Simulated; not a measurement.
# ZrN (quartet): PBE, BLYP, r2SCAN, B97M-V, PBE0, B3LYP over vertical spin and charge gaps, def2-QZVPP

How well do these functionals follow the top wave-function level for ZrN (quartet) over vertical spin and charge gaps?

Program: an electronic-structure code, Gaussian basis. Level of theory: def2-QZVPP, all electrons in the functionals. These are calculated values, not measurements.

The runs, in order: PBE, BLYP, r2SCAN, B97M-V, PBE0, B3LYP, at charge 0, quartet; charge 0, doublet; charge 0, sextet; charge 1, triplet; charge 1, quintet.

### 1 What is computed

The geometry is a PBE0/def2-TZVP stationary point (not a proven minimum). No spin-orbit coupling is included. Elements past krypton take def2 core potentials.

2 atoms, charge 0, spin multiplicity 4.

Atoms are counted from 1 here; the program's logs count them from 0.

Bond lengths: Zr1–N2 1.771 Å.

No dispersion term is added; B97M-V holds VV10 nonlocal correlation. B3LYP takes the VWN-RPA correlation.

The geometry shown and the zero of energy belong to the point charge 0, quartet. The yardstick, UCCSD(T), and other wave-function levels (R restricted, U unrestricted, valence and pair active spaces) come from earlier runs.

### 2 PBE, charge 0, quartet

The input, in.yaml:

```yaml
crystal:
  periodic: [false, false, false]
  atoms:
    - {symbol: Zr, position_ang: [0.000000, 0.000000, 0.000000]}
    - {symbol: N, position_ang: [0.000000, 0.000000, 1.771293]}
basis:
  gaussian: {orbitals: "def2-QZVPP.json"}
magnetization: {spin_polarized: true, initial_magnetization: 3}
hamiltonian: {xc: {name: PBE}}
output: {orbitals: {seedname: orbitals}}
```

Launch:

```sh
$ dft run in.yaml --threads 2 --pin off --events-out ev --progress --plain --max-ram 24576MiB --backend cuda --devices 0, --max-vram 18GiB
```

Log, shortened:

```text
Functional definition: PBE
  name "PBE"
  cite "Perdew, Burke & Ernzerhof, Phys. Rev. Lett. 77, 3865 (1996) doi:10.1103/PhysRevLett.77.3865"
  parent pbe
[...]
541 factors; their error is unknown
[...]
mean field -2765.35589131 eV, -101.6249545800 hartree, gradient 3.6e-6 eV, S^2 3.754422; 10 other end points of the search recorded, 0 dependent functions left out
reference -2765.35593390 eV, -101.6249561451 hartree; 11, 8 occupied and 127, 130 virtual orbitals, 541 factors
Total energy: -2765.35593390 eV, -101.6249561451 hartree
```

Wall time 16 s (1 × H100 (card shared with other runs) with 2 threads of AMD EPYC 7R13, shared host); peak host memory 0.79 GiB.

From the report: ⟨S²⟩ of the determinant 3.754 (pure quartet: 3.75).

### 3 PBE, charge 0, doublet

Changes to in.yaml since step 2:

```diff
@@ -7,3 +7,3 @@
   gaussian: {orbitals: "def2-QZVPP.json"}
-magnetization: {spin_polarized: true, initial_magnetization: 3}
+magnetization: {spin_polarized: true, initial_magnetization: 1}
 hamiltonian: {xc: {name: PBE}}
```

Launched as before.

Log, shortened:

```text
Functional definition: PBE
  name "PBE"
  cite "Perdew, Burke & Ernzerhof, Phys. Rev. Lett. 77, 3865 (1996) doi:10.1103/PhysRevLett.77.3865"
  parent pbe
[...]
541 factors; their error is unknown
[...]
mean field -2767.06328636 eV, -101.6877001907 hartree, gradient 5.8e-6 eV, S^2 0.758371; 7 other end points of the search recorded, 0 dependent functions left out
reference -2767.06333165 eV, -101.6877018551 hartree; 10, 9 occupied and 128, 129 virtual orbitals, 541 factors
Total energy: -2767.06333165 eV, -101.6877018551 hartree
```

It took 5.5 s on 1 × H100 (card shared with other runs) with 2 threads of AMD EPYC 7R13, shared host; peak host memory 0.79 GiB.

From the report: ⟨S²⟩ of the determinant 0.758 (pure doublet: 0.75).

From charge 0, quartet: -1.707 eV.

### 4 PBE, charge 0, sextet

Changes to in.yaml since step 3:

```diff
@@ -7,3 +7,3 @@
   gaussian: {orbitals: "def2-QZVPP.json"}
-magnetization: {spin_polarized: true, initial_magnetization: 1}
+magnetization: {spin_polarized: true, initial_magnetization: 5}
 hamiltonian: {xc: {name: PBE}}
```

Launched as before.

Log, shortened:

```text
Functional definition: PBE
  name "PBE"
  cite "Perdew, Burke & Ernzerhof, Phys. Rev. Lett. 77, 3865 (1996) doi:10.1103/PhysRevLett.77.3865"
  parent pbe
[...]
541 factors; their error is unknown
[...]
mean field -2761.88816216 eV, -101.4975178845 hartree, gradient 5.0e-6 eV, S^2 8.753286; 11 other end points of the search recorded, 0 dependent functions left out
reference -2761.88820497 eV, -101.4975194576 hartree; 12, 7 occupied and 126, 131 virtual orbitals, 541 factors
Total energy: -2761.88820497 eV, -101.4975194576 hartree
```

Run time: 10 s. Hardware: 1 × H100 (card shared with other runs) with 2 threads of AMD EPYC 7R13, shared host; peak host memory 0.81 GiB.

From the report: ⟨S²⟩ of the determinant 8.753 (pure sextet: 8.75).

From charge 0, quartet: +3.468 eV.

### 5 PBE, charge 1, triplet

Changes to in.yaml since step 4:

```diff
@@ -7,3 +7,4 @@
   gaussian: {orbitals: "def2-QZVPP.json"}
-magnetization: {spin_polarized: true, initial_magnetization: 5}
+total_charge: 1
+magnetization: {spin_polarized: true, initial_magnetization: 2}
 hamiltonian: {xc: {name: PBE}}
```

Same command.

Log, shortened:

```text
Functional definition: PBE
  name "PBE"
  cite "Perdew, Burke & Ernzerhof, Phys. Rev. Lett. 77, 3865 (1996) doi:10.1103/PhysRevLett.77.3865"
  parent pbe
[...]
541 factors; their error is unknown
[...]
mean field -2758.54520918 eV, -101.3746666281 hartree, gradient 4.4e-6 eV, S^2 2.003101; 12 other end points of the search recorded, 0 dependent functions left out
reference -2758.54525143 eV, -101.3746681811 hartree; 10, 8 occupied and 128, 130 virtual orbitals, 541 factors
Total energy: -2758.54525143 eV, -101.3746681811 hartree
```

It took 7 s on 1 × H100 (card shared with other runs) with 2 threads of AMD EPYC 7R13, shared host; peak host memory 0.79 GiB.

From the report: ⟨S²⟩ of the determinant 2.003 (pure triplet: 2.00).

From charge 0, quartet: +6.811 eV.

### 6 PBE, charge 1, quintet

Changes to in.yaml since step 5:

```diff
@@ -8,3 +8,3 @@
 total_charge: 1
-magnetization: {spin_polarized: true, initial_magnetization: 2}
+magnetization: {spin_polarized: true, initial_magnetization: 4}
 hamiltonian: {xc: {name: PBE}}
```

Launched as before.

Log, shortened:

```text
Functional definition: PBE
  name "PBE"
  cite "Perdew, Burke & Ernzerhof, Phys. Rev. Lett. 77, 3865 (1996) doi:10.1103/PhysRevLett.77.3865"
  parent pbe
[...]
541 factors; their error is unknown
[...]
mean field -2755.74484906 eV, -101.2717552920 hartree, gradient 3.4e-6 eV, S^2 6.003489; 12 other end points of the search recorded, 0 dependent functions left out
reference -2755.74489605 eV, -101.2717570189 hartree; 11, 7 occupied and 127, 131 virtual orbitals, 541 factors
Total energy: -2755.74489605 eV, -101.2717570189 hartree
```

Wall time 23 s (1 × H100 (card shared with other runs) with 2 threads of AMD EPYC 7R13, shared host); peak host memory 0.79 GiB.

From the report: ⟨S²⟩ of the determinant 6.003 (pure quintet: 6.00).

From charge 0, quartet: +9.611 eV.

### 7 BLYP, charge 0, quartet

The input, in.yaml:

```yaml
crystal:
  periodic: [false, false, false]
  atoms:
    - {symbol: Zr, position_ang: [0.000000, 0.000000, 0.000000]}
    - {symbol: N, position_ang: [0.000000, 0.000000, 1.771293]}
basis:
  gaussian: {orbitals: "def2-QZVPP.json"}
magnetization: {spin_polarized: true, initial_magnetization: 3}
hamiltonian: {xc: {name: BLYP}}
```

The command is unchanged.

Log, shortened:

```text
Functional definition: BLYP
  name "BLYP"
  cite "Becke, Phys. Rev. A 38, 3098 (1988) doi:10.1103/PhysRevA.38.3098"
  cite "Lee, Yang & Parr, Phys. Rev. B 37, 785 (1988) doi:10.1103/PhysRevB.37.785"
[...]
541 factors; their error is unknown
[...]
mean field -2765.77870176 eV, -101.6404925775 hartree, gradient 3.1e-6 eV, S^2 3.752882; 9 other end points of the search recorded, 0 dependent functions left out
reference -2765.77895205 eV, -101.6405017757 hartree; 11, 8 occupied and 127, 130 virtual orbitals, 541 factors
Total energy: -2765.77895205 eV, -101.6405017757 hartree
```

It took 15 s on 1 × H100 (card shared with other runs) with 2 threads of AMD EPYC 7R13, shared host; peak host memory 0.8 GiB.

From the report: ⟨S²⟩ of the determinant 3.753 (pure quartet: 3.75).

### 8 BLYP, charge 0, doublet

Changes to in.yaml since step 7:

```diff
@@ -7,3 +7,3 @@
   gaussian: {orbitals: "def2-QZVPP.json"}
-magnetization: {spin_polarized: true, initial_magnetization: 3}
+magnetization: {spin_polarized: true, initial_magnetization: 1}
 hamiltonian: {xc: {name: BLYP}}
```

Launched as before.

Log, shortened:

```text
Functional definition: BLYP
  name "BLYP"
  cite "Becke, Phys. Rev. A 38, 3098 (1988) doi:10.1103/PhysRevA.38.3098"
  cite "Lee, Yang & Parr, Phys. Rev. B 37, 785 (1988) doi:10.1103/PhysRevB.37.785"
[...]
541 factors; their error is unknown
[...]
mean field -2767.53681603 eV, -101.7051020852 hartree, gradient 1.3e-5 eV, S^2 0.753797; 7 other end points of the search recorded, 0 dependent functions left out
reference -2767.53706750 eV, -101.7051113266 hartree; 10, 9 occupied and 128, 129 virtual orbitals, 541 factors
Total energy: -2767.53706750 eV, -101.7051113266 hartree
```

Run time: 8.5 s. Hardware: 1 × H100 (card shared with other runs) with 2 threads of AMD EPYC 7R13, shared host; peak host memory 0.79 GiB.

From the report: ⟨S²⟩ of the determinant 0.754 (pure doublet: 0.75).

From charge 0, quartet: -1.758 eV.

### 9 BLYP, charge 0, sextet

Changes to in.yaml since step 8:

```diff
@@ -7,3 +7,3 @@
   gaussian: {orbitals: "def2-QZVPP.json"}
-magnetization: {spin_polarized: true, initial_magnetization: 1}
+magnetization: {spin_polarized: true, initial_magnetization: 5}
 hamiltonian: {xc: {name: BLYP}}
```

Same command.

Log, shortened:

```text
Functional definition: BLYP
  name "BLYP"
  cite "Becke, Phys. Rev. A 38, 3098 (1988) doi:10.1103/PhysRevA.38.3098"
  cite "Lee, Yang & Parr, Phys. Rev. B 37, 785 (1988) doi:10.1103/PhysRevB.37.785"
[...]
541 factors; their error is unknown
[...]
mean field -2762.15859566 eV, -101.5074561320 hartree, gradient 1.5e-6 eV, S^2 8.753222; 11 other end points of the search recorded, 0 dependent functions left out
reference -2762.15884767 eV, -101.5074653935 hartree; 12, 7 occupied and 126, 131 virtual orbitals, 541 factors
Total energy: -2762.15884767 eV, -101.5074653935 hartree
```

It took 10 s on 1 × H100 (card shared with other runs) with 2 threads of AMD EPYC 7R13, shared host; peak host memory 0.8 GiB.

From the report: ⟨S²⟩ of the determinant 8.753 (pure sextet: 8.75).

From charge 0, quartet: +3.620 eV.

### 10 BLYP, charge 1, triplet

Changes to in.yaml since step 9:

```diff
@@ -7,3 +7,4 @@
   gaussian: {orbitals: "def2-QZVPP.json"}
-magnetization: {spin_polarized: true, initial_magnetization: 5}
+total_charge: 1
+magnetization: {spin_polarized: true, initial_magnetization: 2}
 hamiltonian: {xc: {name: BLYP}}
```

Launched as before.

Log, shortened:

```text
Functional definition: BLYP
  name "BLYP"
  cite "Becke, Phys. Rev. A 38, 3098 (1988) doi:10.1103/PhysRevA.38.3098"
  cite "Lee, Yang & Parr, Phys. Rev. B 37, 785 (1988) doi:10.1103/PhysRevB.37.785"
[...]
541 factors; their error is unknown
[...]
mean field -2759.04633757 eV, -101.3930827570 hartree, gradient 2.5e-6 eV, S^2 2.002767; 12 other end points of the search recorded, 0 dependent functions left out
reference -2759.04661079 eV, -101.3930927976 hartree; 10, 8 occupied and 128, 130 virtual orbitals, 541 factors
Total energy: -2759.04661079 eV, -101.3930927976 hartree
```

Wall time 8 s (1 × H100 (card shared with other runs) with 2 threads of AMD EPYC 7R13, shared host); peak host memory 0.8 GiB.

From the report: ⟨S²⟩ of the determinant 2.003 (pure triplet: 2.00).

From charge 0, quartet: +6.732 eV.

### 11 BLYP, charge 1, quintet

Changes to in.yaml since step 10:

```diff
@@ -8,3 +8,3 @@
 total_charge: 1
-magnetization: {spin_polarized: true, initial_magnetization: 2}
+magnetization: {spin_polarized: true, initial_magnetization: 4}
 hamiltonian: {xc: {name: BLYP}}
```

Same command.

Log, shortened:

```text
Functional definition: BLYP
  name "BLYP"
  cite "Becke, Phys. Rev. A 38, 3098 (1988) doi:10.1103/PhysRevA.38.3098"
  cite "Lee, Yang & Parr, Phys. Rev. B 37, 785 (1988) doi:10.1103/PhysRevB.37.785"
[...]
541 factors; their error is unknown
[...]
mean field -2756.23282010 eV, -101.2896878970 hartree, gradient 1.9e-6 eV, S^2 6.003731; 13 other end points of the search recorded, 0 dependent functions left out
reference -2756.23308041 eV, -101.2896974631 hartree; 11, 7 occupied and 127, 131 virtual orbitals, 541 factors
Total energy: -2756.23308041 eV, -101.2896974631 hartree
```

Wall time 6.5 s (1 × H100 (card shared with other runs) with 2 threads of AMD EPYC 7R13, shared host); peak host memory 0.79 GiB.

From the report: ⟨S²⟩ of the determinant 6.004 (pure quintet: 6.00).

From charge 0, quartet: +9.546 eV.

### 12 r2SCAN, charge 0, quartet

The input, in.yaml:

```yaml
crystal:
  periodic: [false, false, false]
  atoms:
    - {symbol: Zr, position_ang: [0.000000, 0.000000, 0.000000]}
    - {symbol: N, position_ang: [0.000000, 0.000000, 1.771293]}
basis:
  gaussian: {orbitals: "def2-QZVPP.json"}
magnetization: {spin_polarized: true, initial_magnetization: 3}
hamiltonian: {xc: {name: r2SCAN}}
```

The command is unchanged.

Log, shortened:

```text
Functional definition: r2SCAN
  name "r2SCAN"
  cite "Furness, Kaplan, Ning, Perdew & Sun, J. Phys. Chem. Lett. 11, 8208 (2020) doi:10.1021/acs.jpclett.0c02405"
  cite "Furness, Kaplan, Ning, Perdew & Sun, J. Phys. Chem. Lett. 11, 9248 (2020) doi:10.1021/acs.jpclett.0c03077"
  parent r2scan
[...]
541 factors; their error is unknown
[...]
mean field -2766.53863434 eV, -101.6684195848 hartree, gradient 1.4e-5 eV, S^2 3.758809; 12 other end points of the search recorded, 0 dependent functions left out
reference -2766.53865747 eV, -101.6684204347 hartree; 11, 8 occupied and 127, 130 virtual orbitals, 541 factors
Total energy: -2766.53865747 eV, -101.6684204347 hartree
```

It took 21 s on 1 × H100 (card shared with other runs) with 2 threads of AMD EPYC 7R13, shared host; peak host memory 0.85 GiB.

From the report: ⟨S²⟩ of the determinant 3.759 (pure quartet: 3.75).

### 13 r2SCAN, charge 0, doublet

Changes to in.yaml since step 12:

```diff
@@ -7,3 +7,3 @@
   gaussian: {orbitals: "def2-QZVPP.json"}
-magnetization: {spin_polarized: true, initial_magnetization: 3}
+magnetization: {spin_polarized: true, initial_magnetization: 1}
 hamiltonian: {xc: {name: r2SCAN}}
```

Same command.

Log, shortened:

```text
Functional definition: r2SCAN
  name "r2SCAN"
  cite "Furness, Kaplan, Ning, Perdew & Sun, J. Phys. Chem. Lett. 11, 8208 (2020) doi:10.1021/acs.jpclett.0c02405"
  cite "Furness, Kaplan, Ning, Perdew & Sun, J. Phys. Chem. Lett. 11, 9248 (2020) doi:10.1021/acs.jpclett.0c03077"
  parent r2scan
[...]
541 factors; their error is unknown
[...]
mean field -2767.79392400 eV, -101.7145506290 hartree, gradient 9.6e-6 eV, S^2 0.765612; 5 other end points of the search recorded, 0 dependent functions left out
reference -2767.79395043 eV, -101.7145516002 hartree; 10, 9 occupied and 128, 129 virtual orbitals, 541 factors
Total energy: -2767.79395043 eV, -101.7145516002 hartree
```

Wall time 7 s (1 × H100 (card shared with other runs) with 2 threads of AMD EPYC 7R13, shared host); peak host memory 0.84 GiB.

From the report: ⟨S²⟩ of the determinant 0.766 (pure doublet: 0.75).

From charge 0, quartet: -1.255 eV.

### 14 r2SCAN, charge 0, sextet

Changes to in.yaml since step 13:

```diff
@@ -7,3 +7,3 @@
   gaussian: {orbitals: "def2-QZVPP.json"}
-magnetization: {spin_polarized: true, initial_magnetization: 1}
+magnetization: {spin_polarized: true, initial_magnetization: 5}
 hamiltonian: {xc: {name: r2SCAN}}
```

Same command.

Log, shortened:

```text
Functional definition: r2SCAN
  name "r2SCAN"
  cite "Furness, Kaplan, Ning, Perdew & Sun, J. Phys. Chem. Lett. 11, 8208 (2020) doi:10.1021/acs.jpclett.0c02405"
  cite "Furness, Kaplan, Ning, Perdew & Sun, J. Phys. Chem. Lett. 11, 9248 (2020) doi:10.1021/acs.jpclett.0c03077"
  parent r2scan
[...]
541 factors; their error is unknown
[...]
mean field -2763.22876578 eV, -101.5467841589 hartree, gradient 7.0e-6 eV, S^2 8.756604; 24 other end points of the search recorded, 0 dependent functions left out
reference -2763.22878832 eV, -101.5467849869 hartree; 12, 7 occupied and 126, 131 virtual orbitals, 541 factors
Total energy: -2763.22878832 eV, -101.5467849869 hartree
```

Wall time 18 s (1 × H100 (card shared with other runs) with 2 threads of AMD EPYC 7R13, shared host); peak host memory 0.84 GiB.

From the report: ⟨S²⟩ of the determinant 8.757 (pure sextet: 8.75).

From charge 0, quartet: +3.310 eV.

### 15 r2SCAN, charge 1, triplet

Changes to in.yaml since step 14:

```diff
@@ -7,3 +7,4 @@
   gaussian: {orbitals: "def2-QZVPP.json"}
-magnetization: {spin_polarized: true, initial_magnetization: 5}
+total_charge: 1
+magnetization: {spin_polarized: true, initial_magnetization: 2}
 hamiltonian: {xc: {name: r2SCAN}}
```

Launched as before.

Log, shortened:

```text
Functional definition: r2SCAN
  name "r2SCAN"
  cite "Furness, Kaplan, Ning, Perdew & Sun, J. Phys. Chem. Lett. 11, 8208 (2020) doi:10.1021/acs.jpclett.0c02405"
  cite "Furness, Kaplan, Ning, Perdew & Sun, J. Phys. Chem. Lett. 11, 9248 (2020) doi:10.1021/acs.jpclett.0c03077"
  parent r2scan
[...]
541 factors; their error is unknown
[...]
mean field -2759.70650826 eV, -101.4173435822 hartree, gradient 1.1e-5 eV, S^2 2.006613; 14 other end points of the search recorded, 0 dependent functions left out
reference -2759.70652387 eV, -101.4173441558 hartree; 10, 8 occupied and 128, 130 virtual orbitals, 541 factors
Total energy: -2759.70652387 eV, -101.4173441558 hartree
```

Wall time 12 s (1 × H100 (card shared with other runs) with 2 threads of AMD EPYC 7R13, shared host); peak host memory 0.84 GiB.

From the report: ⟨S²⟩ of the determinant 2.007 (pure triplet: 2.00).

From charge 0, quartet: +6.832 eV.

### 16 r2SCAN, charge 1, quintet

Changes to in.yaml since step 15:

```diff
@@ -8,3 +8,3 @@
 total_charge: 1
-magnetization: {spin_polarized: true, initial_magnetization: 2}
+magnetization: {spin_polarized: true, initial_magnetization: 4}
 hamiltonian: {xc: {name: r2SCAN}}
```

Launched as before.

Log, shortened:

```text
Functional definition: r2SCAN
  name "r2SCAN"
  cite "Furness, Kaplan, Ning, Perdew & Sun, J. Phys. Chem. Lett. 11, 8208 (2020) doi:10.1021/acs.jpclett.0c02405"
  cite "Furness, Kaplan, Ning, Perdew & Sun, J. Phys. Chem. Lett. 11, 9248 (2020) doi:10.1021/acs.jpclett.0c03077"
  parent r2scan
[...]
541 factors; their error is unknown
[...]
mean field -2757.18100781 eV, -101.3245331528 hartree, gradient 3.9e-6 eV, S^2 6.007033; 10 other end points of the search recorded, 0 dependent functions left out
reference -2757.18102526 eV, -101.3245337938 hartree; 11, 7 occupied and 127, 131 virtual orbitals, 541 factors
Total energy: -2757.18102526 eV, -101.3245337938 hartree
```

It took 6.5 s on 1 × H100 (card shared with other runs) with 2 threads of AMD EPYC 7R13, shared host; peak host memory 0.84 GiB.

From the report: ⟨S²⟩ of the determinant 6.007 (pure quintet: 6.00).

From charge 0, quartet: +9.358 eV.

### 17 B97M-V, charge 0, quartet

The input, in.yaml:

```yaml
crystal:
  periodic: [false, false, false]
  atoms:
    - {symbol: Zr, position_ang: [0.000000, 0.000000, 0.000000]}
    - {symbol: N, position_ang: [0.000000, 0.000000, 1.771293]}
basis:
  gaussian: {orbitals: "def2-QZVPP.json"}
magnetization: {spin_polarized: true, initial_magnetization: 3}
hamiltonian: {xc: {name: B97M-V}}
```

Launched as before.

Log, shortened:

```text
Functional definition: B97M-V
  name "B97M-V"
  cite "Mardirossian & Head-Gordon, J. Chem. Phys. 142, 074111 (2015) doi:10.1063/1.4907719"
  cite "Becke, J. Chem. Phys. 107, 8554 (1997) doi:10.1063/1.475007"
  cite "Vydrov & Van Voorhis, J. Chem. Phys. 133, 244103 (2010) doi:10.1063/1.3521275"
  # Of w^i u^j: cxij and so on, Table III.
[...]
  gx(w, u) = cx00 + cx01*u + cx02*u^2 + (cx10 + cx11*u)*w
[...]
  gos(w, u) = cos00 + cos01*u + cos03*u^3 + cos10*w + cos32*w^3*u^2
[...]
      + integral(e_c_pw_mod_opposite_spin*gos(b97_w_opposite, b97_u_opposite)) + vv10(b, c)
541 factors; their error is unknown
[...]
mean field -2766.55441516 eV, -101.6689995192 hartree, gradient 3.9e-6 eV, S^2 3.758217; 8 other end points of the search recorded, 0 dependent functions left out
reference -2766.55447520 eV, -101.6690017255 hartree; 11, 8 occupied and 127, 130 virtual orbitals, 541 factors
Total energy: -2766.55447520 eV, -101.6690017255 hartree
```

Run time: 20 s. Hardware: 1 × H100 (card shared with other runs) with 2 threads of AMD EPYC 7R13, shared host; peak host memory 0.93 GiB.

From the report: ⟨S²⟩ of the determinant 3.758 (pure quartet: 3.75).

### 18 B97M-V, charge 0, doublet

Changes to in.yaml since step 17:

```diff
@@ -7,3 +7,3 @@
   gaussian: {orbitals: "def2-QZVPP.json"}
-magnetization: {spin_polarized: true, initial_magnetization: 3}
+magnetization: {spin_polarized: true, initial_magnetization: 1}
 hamiltonian: {xc: {name: B97M-V}}
```

Same command.

Log, shortened:

```text
Functional definition: B97M-V
  name "B97M-V"
  cite "Mardirossian & Head-Gordon, J. Chem. Phys. 142, 074111 (2015) doi:10.1063/1.4907719"
  cite "Becke, J. Chem. Phys. 107, 8554 (1997) doi:10.1063/1.475007"
  cite "Vydrov & Van Voorhis, J. Chem. Phys. 133, 244103 (2010) doi:10.1063/1.3521275"
  # Of w^i u^j: cxij and so on, Table III.
[...]
  gx(w, u) = cx00 + cx01*u + cx02*u^2 + (cx10 + cx11*u)*w
[...]
  gos(w, u) = cos00 + cos01*u + cos03*u^3 + cos10*w + cos32*w^3*u^2
[...]
      + integral(e_c_pw_mod_opposite_spin*gos(b97_w_opposite, b97_u_opposite)) + vv10(b, c)
541 factors; their error is unknown
[...]
mean field -2767.92111886 eV, -101.7192249537 hartree, gradient 2.8e-5 eV, S^2 0.765010; 5 other end points of the search recorded, 0 dependent functions left out
reference -2767.92118449 eV, -101.7192273656 hartree; 10, 9 occupied and 128, 129 virtual orbitals, 541 factors
Total energy: -2767.92118449 eV, -101.7192273656 hartree
```

It took 10 s on 1 × H100 (card shared with other runs) with 2 threads of AMD EPYC 7R13, shared host; peak host memory 0.9 GiB.

From the report: ⟨S²⟩ of the determinant 0.765 (pure doublet: 0.75).

From charge 0, quartet: -1.367 eV.

(Part 1 of 2 ends here.)
